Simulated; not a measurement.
# AlCo: one candidate structure, part 2 of 3

Where does AlCo go from the start given, structure listed in a database for this formula (Pm-3m, No. 221)?

DFT PBE, scalar-relativistic, plane waves, PAW. The steps go on from the part before.

### 3 Coarse relaxation

Input file input.yaml:

```yaml
crystal:
  lattice:
    - [2.81940321, 0.0, 0.0]
    - [0.0, 2.81940321, 0.0]
    - [0.0, 0.0, 2.81940321]
  atoms:
    - { symbol: Al, position: [0.0, 0.0, 0.0], spin: -0.01 }
    - { symbol: Co, position: [0.5, 0.5, 0.5], spin: 0.16 }
basis:
  ecutwfc: 420
kpoints:
  mp_grid: { grid: [6, 6, 6] }
hamiltonian:
  xc: pbe
scf:
  occupations: { method: gaussian, width: 0.1 }
  lower_state_search: "off"
output:
  forces: true
  stress: true
  eigenvalues: true
  populations: true
magnetization:
  spin_polarized: true
relax:
  adjacent_minimum: "off"
  f_tol: 0.04
  max_steps: 70
  cell: { stress_tol: 0.4 }
```

The run is started by

```console
$ dft run input.yaml --threads 1 --pin off --max-ram 2560MiB --backend cpu --events-out ev --progress --plain --runs-dir out
```

The program printed:

```text
Warning: RAYON_NUM_THREADS=1 ignored (pool sized by the plan → 1); use --threads N
Engine: dft, x86_64-unknown-linux-gnu
Pseudopotentials: kind: paw
Pseudopotential: Al, paw, valence charge 3, recommended cutoff 420 eV (normal), Al.paw
Pseudopotential: Co, paw, valence charge 17, recommended cutoff 420 eV (normal), Co.paw
Functional definition: PBE
  parameter kappa = 0.804
  parameter beta = 0.06672455060314922
  exchange = pbe_x(kappa = kappa, mu = beta*pi^2/3)
  correlation = pbe_c(beta = beta)
Crystal: 2 atoms, lattice volume = 22.412 Å³
Basis set: ecut = 420 eV, 461 PW (Γ), exchange–correlation on 40×40×40 points (8 copies of the dense FFT grid, shifted against one another)
Bands: 15, of which v1, the nominal top of the filled ones, is band 10 counted from 1 (9 counted from 0)
Symmetry: 48 space group operations
Space group: Pm-3m (ITA 221), of the structure as read, at distance tolerance 2.8e-5 Å
Magnetic group: BNS 221.92 (UNI 1594), of the structure as read, at distance tolerance 2.8e-5 Å
k-points: 20 of 216
Non-local potential: Al, projectors of the file, l = 0: 2, l = 1: 2, l = 2: 1
Non-local potential: Co, projectors of the file, l = 0: 3, l = 1: 2, l = 2: 3, l = 3: 1
PAW form: soft (Blöchl's): semilocal exchange-correlation on the pseudo side does not see the compensation charge
PAW one-centre angular grid: Al, 110 points (default); XC on 64 Gauss nodes
PAW one-centre angular grid: Co, 590 points (default); XC on 64 Gauss nodes
Initial density: superposition of atomic densities (chi_scale 0.1, normalization cell)
Starting moments: Σ|m| = 0.17 μB on 2 of 2 sites
Initial wavefunctions: pseudopotential atomic-orbital guess
Functional: x = pbe(κ = 0.804, μ = 0.2195149727645171), c = pbe(β = 0.06672455060314922)
SCF iter   1: F=—  HF=-5665.162229 eV  |F-HF|=—  |Δ(HF+E_count)|=         —  Δρ=4.41e-2 (↑3.37e-2 ↓4.41e-2)  dr2=1.42e0  dr2_m=7.50e-3  M=0.066 μB ∫|m|=0.095 μB  β_m=0.30  ethr=3.10e-3  ⟨swp⟩=4.3  Hψ=2746  notcnv=0
preconditioner: auto → none  [insulator: Δε(μ)=0.133 eV  Ē_g=10.053 eV  σ=0.100 eV  W_gap=0.64  n_scr=6 (ndim 8)  ℏωp=27.2 eV  f_vac=0.000  D(μ)=1.11/eV (n_scr^D=6)  ε∞_Penn≈8.3]
SCF iter   2: F=—  HF=-5665.115566 eV  |F-HF|=—  |Δ(HF+E_count)|=   4.67e-2  Δρ=6.78e-2 (↑6.78e-2 ↓5.83e-2)  dr2=1.91e0  dr2_m=6.18e-3  M=0.056 μB ∫|m|=0.084 μB  β_m=0.30  ethr=3.10e-3  ⟨swp⟩=2.4  Hψ=1298  notcnv=0  defer=29
SCF iter   3: F=—  HF=-5664.893651 eV  |F-HF|=—  |Δ(HF+E_count)|=   2.22e-1  Δρ=1.53e-2 (↑1.19e-2 ↓1.53e-2)  dr2=1.61e-1  dr2_m=2.02e-3  M=0.064 μB ∫|m|=0.090 μB  β_m=0.30  ethr=3.10e-3  ⟨swp⟩=2.5  Hψ=1182  notcnv=0  defer=29
SCF iter   4: F=—  HF=-5664.819147 eV  |F-HF|=—  |Δ(HF+E_count)|=   7.45e-2  Δρ=2.84e-3 (↑2.84e-3 ↓2.81e-3)  dr2=2.16e-3  dr2_m=9.04e-4  M=0.065 μB ∫|m|=0.091 μB  β_m=0.30  ethr=8.07e-4  ⟨swp⟩=2.0  Hψ=1008  notcnv=0  defer=28
SCF iter   5: F=—  HF=-5664.818517 eV  |F-HF|=—  |Δ(HF+E_count)|=   6.30e-4  Δρ=2.45e-3 (↑1.37e-3 ↓2.45e-3)  dr2=4.92e-4  dr2_m=4.98e-4  M=0.065 μB ∫|m|=0.090 μB  β_m=0.30  ethr=1.08e-5  ⟨swp⟩=1.4  Hψ=804  notcnv=0  defer=28
SCF iter   6: F=—  HF=-5664.818297 eV  |F-HF|=—  |Δ(HF+E_count)|=   2.20e-4  Δρ=1.61e-3 (↑7.63e-4 ↓1.61e-3)  dr2=1.67e-4  dr2_m=2.71e-4  M=0.065 μB ∫|m|=0.090 μB  β_m=0.30  ethr=2.46e-6  ⟨swp⟩=2.0  Hψ=796  notcnv=0  defer=28
Mixer restart at iter 6: flushing history
spin-set hold released at iteration 6 (site moments contracting): the magnetisation degrees of freedom join the quasi-Newton model from the next iteration; the mixer history was flushed
SCF iter   7: F=—  HF=-5664.818346 eV  |F-HF|=—  |Δ(HF+E_count)|=   4.89e-5  Δρ=1.15e-3 (↑1.15e-3 ↓5.41e-4)  dr2=6.64e-5  dr2_m=1.42e-4  M=0.065 μB ∫|m|=0.090 μB  β_m=0.39  ethr=8.34e-7  ⟨swp⟩=2.4  Hψ=809  notcnv=0  defer=28
SCF iter   8: F=—  HF=-5664.818397 eV  |F-HF|=—  |Δ(HF+E_count)|=   5.14e-5  Δρ=1.36e-3 (↑4.48e-4 ↓1.36e-3)  dr2=4.28e-4  dr2_m=6.30e-5  M=0.065 μB ∫|m|=0.089 μB  β_m=0.31  ethr=3.32e-7  ⟨swp⟩=2.0  Hψ=966  notcnv=0  defer=28
SCF iter   9: F=—  HF=-5664.818374 eV  |F-HF|=—  |Δ(HF+E_count)|=   2.37e-5  Δρ=1.58e-4 (↑1.58e-4 ↓1.11e-4)  dr2=1.01e-6  dr2_m=3.61e-6  M=0.065 μB ∫|m|=0.089 μB  β_m=0.54  ethr=3.32e-7  ⟨swp⟩=2.1  Hψ=828  notcnv=0  defer=28
SCF iter  10: F=—  HF=-5664.818401 eV  |F-HF|=—  |Δ(HF+E_count)|=   2.69e-5  Δρ=5.30e-5 (↑3.14e-5 ↓5.30e-5)  dr2=1.07e-7  dr2_m=3.40e-7  M=0.066 μB ∫|m|=0.089 μB  β_m=0.77  ethr=5.03e-9  ⟨swp⟩=2.2  Hψ=937  notcnv=0  defer=28
SCF iter  11: F=—  HF=-5664.818401 eV  |F-HF|=—  |Δ(HF+E_count)|=   4.36e-7  Δρ=5.85e-5 (↑5.85e-5 ↓3.38e-5)  dr2=1.00e-7  dr2_m=4.31e-7  M=0.066 μB ∫|m|=0.089 μB  β_m=0.89  ethr=5.00e-10  ⟨swp⟩=6.9  Hψ=2297  notcnv=0
SCF iter  12: F=—  HF=-5664.818402 eV  |F-HF|=—  |Δ(HF+E_count)|=   7.80e-7  Δρ=5.74e-5 (↑5.74e-5 ↓5.11e-6)  dr2=5.93e-7  dr2_m=1.72e-7  M=0.068 μB ∫|m|=0.091 μB  β_m=0.94  ethr=5.00e-10  ⟨swp⟩=5.1  Hψ=2591  notcnv=0
iter 13 did not close the SCF: its close was put off for a magnetic moment that had not settled (scf_convergence_deferred on its scf_iter line)
SCF iter  13: F=-5664.818402 eV  HF=-5664.818402 eV  |F-HF|=6.32e-9  |Δ(HF+E_count)|=   1.60e-7  Δρ=8.65e-6 (↑1.31e-6 ↓8.65e-6)  dr2=8.63e-9  dr2_m=4.35e-9  M=0.069 μB ∫|m|=0.093 μB  β_m=0.97  ethr=5.00e-10  ⟨swp⟩=2.8  Hψ=2302  notcnv=0
iter 14 did not close the SCF: its close was put off for a magnetic moment that had not settled (scf_convergence_deferred on its scf_iter line)
SCF iter  14: F=-5664.818402 eV  HF=-5664.818402 eV  |F-HF|=3.46e-11  |Δ(HF+E_count)|=   4.12e-9  Δρ=7.40e-7 (↑7.40e-7 ↓6.26e-7)  dr2=1.24e-12  dr2_m=9.50e-11  M=0.069 μB ∫|m|=0.093 μB  β_m=0.99  ethr=4.31e-11  ⟨swp⟩=1.9  Hψ=1719  notcnv=0
SCF iter  15: F=-5664.818402 eV  HF=-5664.818402 eV  |F-HF|=9.09e-13  |Δ(HF+E_count)|=  1.00e-10  Δρ=7.98e-8 (↑7.98e-8 ↓3.95e-8)  dr2=2.11e-12  dr2_m=1.60e-13  M=0.069 μB ∫|m|=0.093 μB  ethr=1.00e-12  ⟨swp⟩=1.0  Hψ=1558  notcnv=0
SCF 1 converged in 15 iterations: F = -5664.818402 eV  dr2 = 2.11e-12
relax step   1: F+E_penalty+E_count = -5664.81840192 eV  Δ(F+E_penalty+E_count) = +0.000e0 eV  max|allowed force component| = 6.810e-29 eV/Å  Δτ_max = 0.0000 Å  P = +6.997 GPa  Ω = 22.412 Å³  (15 SCF iters, dr2 threshold 1.00e-7 eV, accepted)
Crystal: 2 atoms, lattice volume = 22.861 Å³
Initial density: handed on by an earlier stage of this run
Starting moments: Σ|m| = 0.17 μB on 2 of 2 sites; this step starts from the density that it was given
Initial wavefunctions: those handed on with the density
iter 1 solved again at ethr=7.85e-6 eV; its pass at ethr=3.10e-3 eV (dr2=1.57e-3 eV) is discarded
SCF iter   1: F=—  HF=-5664.832321 eV  |F-HF|=—  |Δ(HF+E_count)|=         —  Δρ=1.98e-3 (↑1.98e-3 ↓1.53e-3)  dr2=1.81e-3  dr2_m=1.29e-5  M=0.070 μB ∫|m|=0.095 μB  β_m=0.30  ethr=7.85e-6  ⟨swp⟩=1.4  Hψ=3654  notcnv=0
preconditioner: auto → none  [insulator: Δε(μ)=0.133 eV  Ē_g=9.562 eV  σ=0.100 eV  W_gap=0.65  n_scr=6 (ndim 8)  ℏωp=26.9 eV  f_vac=0.000  D(μ)=1.20/eV (n_scr^D=6)  ε∞_Penn≈8.9]
SCF iter   2: F=—  HF=-5664.832355 eV  |F-HF|=—  |Δ(HF+E_count)|=   3.40e-5  Δρ=2.29e-3 (↑1.79e-3 ↓2.29e-3)  dr2=2.60e-3  dr2_m=1.51e-5  M=0.071 μB ∫|m|=0.096 μB  β_m=0.21  ethr=7.85e-6  ⟨swp⟩=2.4  Hψ=901  notcnv=0
SCF iter   3: F=—  HF=-5664.832032 eV  |F-HF|=—  |Δ(HF+E_count)|=   3.23e-4  Δρ=4.60e-4 (↑3.64e-4 ↓4.60e-4)  dr2=7.34e-5  dr2_m=1.22e-5  M=0.071 μB ∫|m|=0.096 μB  β_m=0.48  ethr=7.85e-6  ⟨swp⟩=1.9  Hψ=697  notcnv=0
SCF iter   4: F=—  HF=-5664.831996 eV  |F-HF|=—  |Δ(HF+E_count)|=   3.58e-5  Δρ=3.19e-4 (↑6.04e-5 ↓3.19e-4)  dr2=1.44e-5  dr2_m=6.19e-6  M=0.072 μB ∫|m|=0.098 μB  β_m=0.78  ethr=3.67e-7  ⟨swp⟩=2.0  Hψ=829  notcnv=0
SCF iter   5: F=—  HF=-5664.831998 eV  |F-HF|=—  |Δ(HF+E_count)|=   2.18e-6  Δρ=1.85e-4 (↑1.85e-4 ↓6.63e-5)  dr2=3.16e-6  dr2_m=3.21e-6  M=0.074 μB ∫|m|=0.100 μB  β_m=0.78  ethr=7.19e-8  ⟨swp⟩=2.2  Hψ=779  notcnv=0
SCF iter   6: F=—  HF=-5664.832004 eV  |F-HF|=—  |Δ(HF+E_count)|=   6.19e-6  Δρ=2.78e-4 (↑2.78e-4 ↓1.93e-4)  dr2=3.21e-5  dr2_m=3.90e-7  M=0.076 μB ∫|m|=0.104 μB  β_m=0.54  ethr=1.58e-8  ⟨swp⟩=2.4  Hψ=992  notcnv=0  recentre
SCF iter   7: F=—  HF=-5664.832000 eV  |F-HF|=—  |Δ(HF+E_count)|=   4.02e-6  Δρ=7.98e-5 (↑7.98e-5 ↓3.39e-5)  dr2=2.51e-7  dr2_m=6.42e-7  M=0.076 μB ∫|m|=0.104 μB  β_m=0.87  ethr=1.58e-8  ⟨swp⟩=2.9  Hψ=1023  notcnv=0
iter 8 did not close the SCF: its close was put off for a magnetic moment that had not settled (scf_convergence_deferred on its scf_iter line)
SCF iter   8: F=-5664.832001 eV  HF=-5664.832001 eV  |F-HF|=1.22e-7  |Δ(HF+E_count)|=   6.07e-7  Δρ=1.65e-5 (↑1.31e-5 ↓1.65e-5)  dr2=1.23e-7  dr2_m=7.16e-10  M=0.078 μB ∫|m|=0.107 μB  β_m=0.87  ethr=1.00e-9  ⟨swp⟩=5.1  Hψ=2693  notcnv=0
SCF iter   9: F=-5664.832001 eV  HF=-5664.832001 eV  |F-HF|=1.91e-11  |Δ(HF+E_count)|=   1.57e-8  Δρ=5.45e-7 (↑4.08e-7 ↓5.45e-7)  dr2=9.57e-12  dr2_m=4.35e-11  M=0.077 μB ∫|m|=0.106 μB  ethr=6.15e-10  ⟨swp⟩=2.0  Hψ=1775  notcnv=0
SCF 2 converged in 9 iterations: F = -5664.832001 eV  dr2 = 9.57e-12
relax step   2: F+E_penalty+E_count = -5664.83200088 eV  Δ(F+E_penalty+E_count) = -1.360e-2 eV  max|allowed force component| = 4.224e-30 eV/Å  Δτ_max = 0.0000 Å  P = +3.006 GPa  Ω = 22.861 Å³  energy of the carried Pulay correction = -3.263e-4 eV  (9 SCF iters, dr2 threshold 2.00e-7 eV, accepted)
Crystal: 2 atoms, lattice volume = 23.211 Å³
iter 1 solved again at ethr=4.79e-6 eV; its pass at ethr=3.10e-3 eV (dr2=9.59e-4 eV) is discarded
SCF iter   1: F=—  HF=-5664.835346 eV  |F-HF|=—  |Δ(HF+E_count)|=         —  Δρ=1.52e-3 (↑1.52e-3 ↓1.16e-3)  dr2=1.07e-3  dr2_m=8.24e-6  M=0.079 μB ∫|m|=0.108 μB  β_m=0.30  ethr=4.79e-6  ⟨swp⟩=1.1  Hψ=3645  notcnv=0
preconditioner: auto → none  [insulator: Δε(μ)=0.137 eV  Ē_g=9.438 eV  σ=0.100 eV  W_gap=0.66  n_scr=6 (ndim 8)  ℏωp=26.7 eV  f_vac=0.000  D(μ)=1.22/eV (n_scr^D=6)  ε∞_Penn≈9.0]
SCF iter   2: F=—  HF=-5664.835373 eV  |F-HF|=—  |Δ(HF+E_count)|=   2.73e-5  Δρ=1.78e-3 (↑1.35e-3 ↓1.78e-3)  dr2=1.57e-3  dr2_m=1.11e-5  M=0.080 μB ∫|m|=0.109 μB  β_m=0.20  ethr=4.79e-6  ⟨swp⟩=2.4  Hψ=890  notcnv=0
SCF iter   3: F=—  HF=-5664.835181 eV  |F-HF|=—  |Δ(HF+E_count)|=   1.92e-4  Δρ=3.64e-4 (↑2.76e-4 ↓3.64e-4)  dr2=4.41e-5  dr2_m=8.29e-6  M=0.079 μB ∫|m|=0.109 μB  β_m=0.48  ethr=4.79e-6  ⟨swp⟩=1.8  Hψ=687  notcnv=0
SCF iter   4: F=—  HF=-5664.835164 eV  |F-HF|=—  |Δ(HF+E_count)|=   1.74e-5  Δρ=2.46e-4 (↑5.26e-5 ↓2.46e-4)  dr2=7.76e-6  dr2_m=4.11e-6  M=0.080 μB ∫|m|=0.111 μB  β_m=0.77  ethr=2.21e-7  ⟨swp⟩=2.1  Hψ=856  notcnv=0
SCF iter   5: F=—  HF=-5664.835165 eV  |F-HF|=—  |Δ(HF+E_count)|=   1.53e-6  Δρ=1.46e-4 (↑1.46e-4 ↓4.34e-5)  dr2=2.30e-6  dr2_m=1.85e-6  M=0.082 μB ∫|m|=0.113 μB  β_m=0.77  ethr=3.88e-8  ⟨swp⟩=2.1  Hψ=776  notcnv=0
SCF iter   6: F=—  HF=-5664.835168 eV  |F-HF|=—  |Δ(HF+E_count)|=   2.43e-6  Δρ=1.60e-4 (↑1.60e-4 ↓1.04e-4)  dr2=1.06e-5  dr2_m=1.70e-7  M=0.083 μB ∫|m|=0.116 μB  β_m=0.91  ethr=1.15e-8  ⟨swp⟩=2.4  Hψ=858  notcnv=0
SCF iter   7: F=—  HF=-5664.835167 eV  |F-HF|=—  |Δ(HF+E_count)|=   9.74e-7  Δρ=3.43e-5 (↑3.43e-5 ↓3.11e-5)  dr2=6.35e-7  dr2_m=5.71e-10  M=0.084 μB ∫|m|=0.117 μB  β_m=0.89  ethr=1.15e-8  ⟨swp⟩=1.7  Hψ=714  notcnv=0
SCF iter   8: F=-5664.835167 eV  HF=-5664.835167 eV  |F-HF|=9.36e-10  |Δ(HF+E_count)|=   7.70e-8  Δρ=1.13e-6 (↑1.04e-6 ↓1.13e-6)  dr2=1.15e-9  dr2_m=2.38e-12  M=0.084 μB ∫|m|=0.117 μB  ethr=1.00e-9  ⟨swp⟩=4.3  Hψ=1996  notcnv=0
SCF 3 converged in 8 iterations: F = -5664.835167 eV  dr2 = 1.15e-9
relax step   3: F+E_penalty+E_count = -5664.83516679 eV  Δ(F+E_penalty+E_count) = -3.166e-3 eV  max|allowed force component| = 2.210e-29 eV/Å  Δτ_max = 0.0000 Å  P = +0.155 GPa  Ω = 23.211 Å³  energy of the carried Pulay correction = -5.764e-4 eV  (8 SCF iters, dr2 threshold 2.00e-7 eV, accepted)
Initial wavefunctions: pseudopotential atomic-orbital guess (no wavefunctions were taken with the density)
iter 1 solved again at ethr=2.72e-8 eV; its pass at ethr=3.10e-3 eV (dr2=5.43e-6 eV) is discarded
SCF iter   1: F=—  HF=-5664.835506 eV  |F-HF|=—  |Δ(HF+E_count)|=         —  Δρ=5.18e-4 (↑5.17e-4 ↓5.18e-4)  dr2=5.99e-6  dr2_m=4.16e-8  M=0.084 μB ∫|m|=0.117 μB  β_m=0.30  ethr=2.72e-8  ⟨swp⟩=3.1  Hψ=4518  notcnv=0
preconditioner: auto → none  [insulator: Δε(μ)=0.137 eV  Ē_g=9.433 eV  σ=0.100 eV  W_gap=0.66  n_scr=6 (ndim 8)  ℏωp=26.7 eV  f_vac=0.000  D(μ)=1.23/eV (n_scr^D=6)  ε∞_Penn≈9.0]
SCF iter   2: F=—  HF=-5664.835707 eV  |F-HF|=—  |Δ(HF+E_count)|=   2.00e-4  Δρ=3.69e-4 (↑3.67e-4 ↓3.69e-4)  dr2=4.61e-6  dr2_m=2.11e-8  M=0.084 μB ∫|m|=0.117 μB  β_m=0.65  ethr=2.72e-8  ⟨swp⟩=1.0  Hψ=600  notcnv=0
SCF iter   3: F=—  HF=-5664.835899 eV  |F-HF|=—  |Δ(HF+E_count)|=   1.93e-4  Δρ=3.42e-4 (↑3.29e-4 ↓3.42e-4)  dr2=6.96e-5  dr2_m=9.49e-9  M=0.084 μB ∫|m|=0.117 μB  β_m=0.40  ethr=2.31e-8  ⟨swp⟩=2.0  Hψ=1006  notcnv=0  recentre
SCF iter   4: F=—  HF=-5664.835897 eV  |F-HF|=—  |Δ(HF+E_count)|=   2.55e-6  Δρ=1.53e-5 (↑1.53e-5 ↓1.46e-5)  dr2=2.60e-8  dr2_m=4.22e-10  M=0.084 μB ∫|m|=0.117 μB  β_m=0.60  ethr=2.31e-8  ⟨swp⟩=2.0  Hψ=1004  notcnv=0
SCF iter   5: F=—  HF=-5664.835884 eV  |F-HF|=—  |Δ(HF+E_count)|=   1.24e-5  Δρ=4.49e-6 (↑4.49e-6 ↓4.08e-6)  dr2=7.32e-10  dr2_m=3.37e-10  M=0.084 μB ∫|m|=0.117 μB  β_m=0.69  ethr=6.40e-12  ⟨swp⟩=3.1  Hψ=2189  notcnv=0
iter 6 did not close the SCF: its close was put off for a magnetic moment that had not settled (scf_convergence_deferred on its scf_iter line)
SCF iter   6: F=-5664.835884 eV  HF=-5664.835884 eV  |F-HF|=2.27e-11  |Δ(HF+E_count)|=   2.33e-8  Δρ=1.21e-6 (↑9.44e-7 ↓1.21e-6)  dr2=2.41e-11  dr2_m=2.40e-10  M=0.084 μB ∫|m|=0.117 μB  β_m=0.85  ethr=3.66e-12  ⟨swp⟩=2.0  Hψ=1754  notcnv=0
SCF iter   7: F=-5664.835884 eV  HF=-5664.835884 eV  |F-HF|=3.91e-11  |Δ(HF+E_count)|=  1.18e-10  Δρ=6.74e-7 (↑5.12e-7 ↓6.74e-7)  dr2=1.37e-11  dr2_m=6.71e-11  M=0.084 μB ∫|m|=0.117 μB  ethr=1.00e-12  ⟨swp⟩=2.0  Hψ=1774  notcnv=0
SCF 4 converged in 7 iterations: F = -5664.835884 eV  dr2 = 1.37e-11
relax step   4: F+E_penalty+E_count = -5664.83588435 eV  Δ(F+E_penalty+E_count) = -7.176e-4 eV  max|allowed force component| = 2.429e-29 eV/Å  Δτ_max = 0.0000 Å  P = +0.225 GPa  Ω = 23.211 Å³  stress off target by 2.25e-1 GPa  SCF on the basis re-selected at this cell (its energy is not comparable with the rows above)  (7 SCF iters)
basis re-selected at this cell: Δ(F+E_penalty+E_count) = -7.176e-4 eV, ΔP = +0.070 GPa vs the last step (what re-selecting the basis moved, of the pressure what is left beyond the Pulay correction that the steps carried, after the strain that the cell walked since its last selection, with what the two solves' SCF thresholds leave and, on support functions, any second-order correction that the steps lacked; it is no measure of the basis error at this ecutwfc). This SCF's stress stands 2.25e-1 GPa from its target on what of the cell is left free (relax.cell.stress_tol is 4.00e-1 GPa) and its largest allowed force component is 2.43e-29 eV/Å (relax.f_tol is 4.00e-2 eV/Å): within both
SCF converged after 7 iterations
Magnetization: 0.0842 μB (10.0421 up, 9.9579 down)
Absolute magnetization: 0.1170 μB (∫|ρ↑−ρ↓|, with the PAW one-centre terms)
Spin contamination: 0.0006 ħ² per cell (⟨S²⟩ above its minimum at these occupations)
Per-site moments (μB) at R_I (Å): [(-0.004540297548975134, 1.019025374111182), (0.09996472085969665, 1.019025374111182)]
Free energy (F): -5664.835884 eV
Harris-Foulkes:  -5664.835884 eV  (|F-HF|=3.91e-11)
Internal energy: -5664.829738 eV  (E = F + TS)
E sigma→0 (E₀):  -5664.832811 eV
Entropy (-TS):   -0.006146 eV (-3.073 meV/atom)
Fermi energy:    14.487844 eV
--- Per-component energies (eV) ---
  E_band       = -284.413037
  E_kinetic    = 483.270114
  E_local      = -3676.264463  (includes V_loc(G=0)·N_el)
  E_nonlocal   = 466.743639
  E_hartree    = 1588.056658
  E_xc         = -200.703244
  E_vxc        = -236.755845  (∫ρ·V_xc dr)
  E_paw        = -1985.385723  (= ΣΔE_a)
  E_vpaw       = -497.520084  (= ΣTr[D̂ρ^β])
  E_aug_tail   = 0.000060  (compensation charges beyond the density's cutoff)
  E_ewald      = -2340.546779
  E_smearing   = -0.006146  (= −TS)
  E_closure    = -0.000000  (closes the sum)
  Σ components = -5664.835884   (vs F -5664.835884, Δ=0.00e0)
--- Forces (eV/Å), atoms counted from 1 ---
  atom   1  Al     0.00000000    -0.00000000     0.00000000
  atom   2  Co    -0.00000000    -0.00000000    -0.00000000
  max |Σ_I F_I| component: 4.82e-29 eV/Å
--- Stress (GPa, compression-positive) ---
        0.225284      -0.000000      -0.000000
        0.000000       0.225284       0.000000
       -0.000000       0.000000       0.225284
  P = ⅓ Tr σ = 0.2253 GPa (2.253 kbar)
--- Band table (eV; the first three rows and the last of 40) ---
  k-point 0 ↑: bands = ["-80.3235", "-43.6169", "-43.6169", "-43.6169", "3.3620", "11.4355", "11.4355", "13.6006", "13.6006", "13.6006", "20.3690", "20.3690", "20.3690", "23.1136", "23.1136"]
  k-point 1 ↑: bands = ["-80.3227", "-43.6274", "-43.6160", "-43.6160", "3.8849", "11.3302", "11.5724", "13.3481", "13.3481", "13.6285", "17.4133", "21.0714", "21.0714", "23.0468", "25.6256"]
  k-point 2 ↑: bands = ["-80.3211", "-43.6485", "-43.6144", "-43.6144", "5.4015", "10.2031", "11.8641", "12.9147", "12.9147", "13.6849", "15.0183", "22.8706", "22.8706", "22.8811", "27.6933"]
  k-point 19 ↓: bands = ["-80.1920", "-43.5315", "-43.5315", "-43.5315", "10.5238", "10.5238", "10.5238", "14.3673", "14.3673", "16.7737", "16.7737", "16.7737", "18.5135", "19.7864", "19.7864"]
--- Relaxed structure (3 steps of the walk, 3 accepted, 1 SCFs on fresh bases) ---
  F+E_penalty+E_count = -5664.83588435 eV   max|allowed force component| = 2.429e-29 eV/Å   (the final SCF, on the basis selected at the relaxed cell)
  cell:  # Å, volume = 23.2109 Å³
    - [2.852531268141334, 1.6049416203226964e-34, 0.0]
    - [1.6049416203226964e-34, 2.852531268141334, -6.419766481290786e-35]
    - [2.5679065925163143e-34, -6.419766481290786e-35, 2.852531268141334]
  atoms:
    - { symbol: Al, position: [-4.5539896234220606e-35, 5.6924870292563006e-36, 1.138497405855402e-35] }
    - { symbol: Co, position: [0.5, 0.5, 0.5] }
--- Löwdin populations: 2 sites ---
  site symbol       q [e]    m [muB]
     0     Al      3.2018    -0.0090
     1     Co     16.6232     0.0976
  spilling = 0.008748 (of n_electrons = 20.000000)
```

It took 9.7 s on 1 thread of Intel Xeon Platinum 8259CL at 2.50GHz (Skylake/Cascade Lake), shared host; peak memory 0.34 GiB.

The steps of the relaxation:

| step | E - E(step 1) (eV/cell) | largest force component (eV/Å) | pressure (GPa) | volume (Å³) |
| --- | --- | --- | --- | --- |
| 1 | 0.0000 | 0.0000 | 7.00 | 22.41 |
| 2 | -0.0136 | 0.0000 | 3.01 | 22.86 |
| 3 | -0.0168 | 0.0000 | 0.16 | 23.21 |
| 4 | -0.0175 | 0.0000 | 0.23 | 23.21 |

Step 1 is the start. Step 4 repeats the geometry before it on a plane-wave basis chosen anew for that cell, so its energy need not be comparable with the rows above.

|  | before | after | change |
| --- | --- | --- | --- |
| a (Å) | 2.819 | 2.853 | +1.2 % |
| b (Å) | 2.819 | 2.853 | +1.2 % |
| c (Å) | 2.819 | 2.853 | +1.2 % |
| volume (Å³/atom) | 11.21 | 11.61 | +3.6 % |
| shortest distance (Å) | 2.442 | 2.470 | +1.2 % |
| space group (0.01 Å) | Pm-3m | Pm-3m | same |

The run keeps the 48 symmetry operations of the start, so it could not have lowered the symmetry.

By site:

```csv
atom,moment in the atom's sphere (μB),Löwdin electrons
Al1,0.00,3.20
Co2,0.10,16.62
```

The Löwdin counts miss 0.17 of the 20 electrons, which the atomic orbitals do not span, so they are no charges.

[end of part 2 of 3]
